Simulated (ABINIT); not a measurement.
A calculation with ABINIT 10.8.3 (patched build) of SrMg (ASE script, structure typed inline):

run.py

```python
import json, os
import numpy as np
from ase.units import GPa
from ase.calculators.abinit import Abinit, AbinitProfile
from ase import Atoms

atoms = Atoms(['Sr', 'Sr', 'Mg', 'Mg'],
              cell=[[4.0701833573, 0.0, 0.0], [-2.0350916787, 3.5248821855, 0.0], [0.0, 0.0, 11.109896]],
              scaled_positions=[[0.3333333333, 0.6666666667, 0.838632], [0.6666666667, 0.3333333333, 0.161368], [0.6666666667, 0.3333333333, 0.591502], [0.3333333333, 0.6666666667, 0.408498]],
              pbc=True)

profile = AbinitProfile(command='abinit', pp_paths=[os.path.abspath('pseudos')])
params = dict(
    pps='pawxml', xc='PBE',
    ecut=517.0163,
    pawecutdg=1034.0327,
    pawxcdev=0,
    kptopt=1,
    ngkpt=[8, 8, 3],
    nshiftk=1,
    shiftk=[0.0, 0.0, 0.0],
    ixc=11,
    nband=24,
    occopt=3,
    tsmear=0.05,
    nstep=100,
    tolvrs=1e-09,
    prtwf=0,
    prtden=0,
)

atoms.calc = Abinit(profile=profile, directory='run', **params)
energy = atoms.get_potential_energy()
forces = atoms.get_forces()
stress = atoms.get_stress()
print(f'energy {energy:.6f} eV')
print('forces (eV/A)')
print(np.round(forces, 5))
print('stress (GPa, Voigt, tension positive)', np.round(stress / GPa, 4))
json.dump(dict(energy=energy, forces=forces.tolist(), stress=stress.tolist(), cell=atoms.cell.tolist(), frac=atoms.get_scaled_positions(wrap=False).tolist()), open('results.json', 'w'))
```

Potentials or basis: JTH PAW PBE v2.0.

Launch:

```console
$ python run.py
```

The cell comes from a database or a generator and needn't be the stable form of this composition.

Q: Write the same calculation in another form: native input, structure typed inline.

A: As run:

run.abi

```
pp_dirpath "./"
pseudos "Sr.GGA_PBE-JTH.xml, Mg.GGA_PBE-JTH.xml"

acell 4.0701833573 4.0701833573 11.109896 Angstrom
rprim
     1.0000000000     0.0000000000     0.0000000000
    -0.5000000000     0.8660254038     0.0000000000
     0.0000000000     0.0000000000     1.0000000000
ntypat 2
znucl 38 12
natom 4
typat 1 1 2 2
xred
     0.3333333333     0.6666666667     0.8386320000
     0.6666666667     0.3333333333     0.1613680000
     0.6666666667     0.3333333333     0.5915020000
     0.3333333333     0.6666666667     0.4084980000

ecut 19.0
pawecutdg 38.0
pawxcdev 0

kptopt 1
ngkpt 8 8 3
nshiftk 1
shiftk 0.0 0.0 0.0

ixc 11

nband 24
occopt 3
tsmear 0.05 eV

nstep 100
tolvrs 1.0e-9

iomode 3
prtwf 0
prtden 0
prteig 0
prtebands 0
enunit 2
```

Potentials or basis: JTH PAW PBE v2.0.

Launch:

```console
$ abinit run.abi > log 2>&1
```

Both were run:

|  | ASE script, structure typed inline | native input, structure typed inline |
| --- | --- | --- |
| Pressure | 0.0 GPa | 0.0 GPa |
| Largest force | 0.060 eV/Å | 0.060 eV/Å |
| Band gap on the k mesh | none (metal or under the smearing width) | none (metal or under the smearing width) |
| Valence electrons inside the program's atomic spheres | Sr 7.26; Mg 8.21 | Sr 7.26; Mg 8.21 |

Keys that steer only the numerical path or the files written may differ.

Timing: of two timed runs behind this (PBE single point; inputs of 4 atoms), the shorter needed 80 s of wall time and the longer 81 s, on one thread of Arm Neoverse V2. The hosts were shared, so the times are rough.
